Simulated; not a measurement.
Input of a run:

input.yaml

```yaml
crystal:
  lattice:
    - [2.6949279053, 0.0, 0.0]
    - [-1.3474639526, 2.3338760273, 0.0]
    - [0.0, 0.0, 4.183618]
  atoms:
    - { symbol: Mo, position: [0.3333333333, 0.6666666667, 0.0], spin: 1.0 }
    - { symbol: Co, position: [0.6666666667, 0.3333333333, 0.5], spin: 2.0 }
hamiltonian:
  xc: pbe
  pseudopotentials: { kind: paw }
magnetization:
  spin_polarized: true
kpoints:
  mp_grid: { grid: [11, 11, 7] }
scf:
  occupations: { method: gaussian, width: 0.017 }
output:
  forces: true
  stress: true
  eigenvalues: true
```

Potentials or basis: built-in PAW.

Launch:

```sh
$ dft run input.yaml --threads 2 --pin off --max-ram 5632MiB --backend cpu --events-out ev --progress --plain --runs-dir out
```

Problem. What does it give for the site moments?

Solution. Mo -0.04; Co +0.68 μB.

Problem. Estimate the pressure.

Solution. 2.1 GPa.

Problem. Predict the band gap on the k mesh.

Solution. None (metal or under the smearing width).

Stress tensor (GPa, compression positive):
```
1.15 0.00 0.00
0.00 1.15 0.00
0.00 0.00 4.10
```

The PBE single point behind this (2 atoms in its input) took 11 s on 2 threads of Intel Xeon at 2.5 GHz (Skylake/Cascade Lake), with a peak memory of 0.4 GiB. The host was shared, so the time is rough. The program was a development build.
